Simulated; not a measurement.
# MoIr3: the cost of one run

Program: an electronic-structure code. Level of theory: DFT PBE, scalar-relativistic, plane waves, PAW, unless a step names another level. These are calculated values, not measurements.

## 1. The starting structure

It takes space group P6_3/mmc (No. 194, hexagonal). Conventional cell: a = 5.537 Å, b = 5.537 Å, c = 4.413 Å, α = 90.00°, β = 90.00°, γ = 120.00°. Mo (site symmetry -6m2) is surrounded by 12 Ir at 2.73 to 2.77 Å. Ir (site symmetry mm2) has 8 Ir at 2.72 to 2.77 Å and 4 Mo at 2.73 to 2.77 Å as nearest neighbours.

Coordinates:

```
CELL_PARAMETERS angstrom
5.53671 0.00000 0.00000
-2.76836 4.79493 0.00000
0.00000 0.00000 4.41303
ATOMIC_POSITIONS crystal
Mo 0.33333 0.66667 0.25000
Mo 0.66667 0.33333 0.75000
Ir 0.83359 0.66719 0.25000
Ir 0.16641 0.83359 0.75000
Ir 0.33281 0.16641 0.25000
Ir 0.16641 0.33281 0.75000
Ir 0.83359 0.16641 0.25000
Ir 0.66719 0.83359 0.75000
```

At a tolerance of 0.05 Å it has space group P6_3/mmc (No. 194); it has 14.64 Å³/atom, an uncorrected energy of -0.34 eV/atom over the elements.

## 2. Electronic structure at the relaxed geometry

input.yaml

```yaml
crystal:
  lattice:
    - [5.5367110848, 0.0, 0.0]
    - [-2.7683555424, 4.7949324529, 0.0]
    - [0.0, 0.0, 4.4130333249]
  atoms:
    - { symbol: Mo, position: [0.3333333333, 0.6666666667, 0.25] }
    - { symbol: Mo, position: [0.6666666667, 0.3333333333, 0.75] }
    - { symbol: Ir, position: [0.8335945306, 0.6671890612, 0.25] }
    - { symbol: Ir, position: [0.1664054694, 0.8335945306, 0.75] }
    - { symbol: Ir, position: [0.3328109388, 0.1664054694, 0.25] }
    - { symbol: Ir, position: [0.1664054694, 0.3328109388, 0.75] }
    - { symbol: Ir, position: [0.8335945306, 0.1664054694, 0.25] }
    - { symbol: Ir, position: [0.6671890612, 0.8335945306, 0.75] }
basis:
  ecutwfc: 420
kpoints:
  mp_grid: { grid: [12, 12, 8] }
  band_path:
    path:
      - [[0.0, 0.0, 0.0], [0.5, 0.0, 0.0], [0.33333333, 0.33333333, 0.0], [0.0, 0.0, 0.0], [0.0, 0.0, 0.5], [0.5, 0.0, 0.5], [0.33333333, 0.33333333, 0.5], [0.0, 0.0, 0.5]]
      - [[0.5, 0.0, 0.5], [0.5, 0.0, 0.0]]
      - [[0.33333333, 0.33333333, 0.5], [0.33333333, 0.33333333, 0.0]]
    npoints: 14
hamiltonian:
  xc: pbe
scf:
  occupations: { method: gaussian, width: 0.1 }
  n_extra_bands: 20
output:
  forces: true
  stress: true
  eigenvalues: true
  populations: true
  dos: { projected: true, de: 0.02, nscf_kmesh: { grid: [15, 15, 10] } }
  bader: true
```

Run with:

```console
> dft run input.yaml --threads 1 --pin off --max-ram 2560MiB --backend cpu --events-out ev --progress --plain --runs-dir out
```

What time and memory should one allow on 1 thread of Intel Xeon Platinum 8259CL at 2.50GHz (Skylake/Cascade Lake), shared host?

About 4.3 min, with a peak of 1.2 GiB.
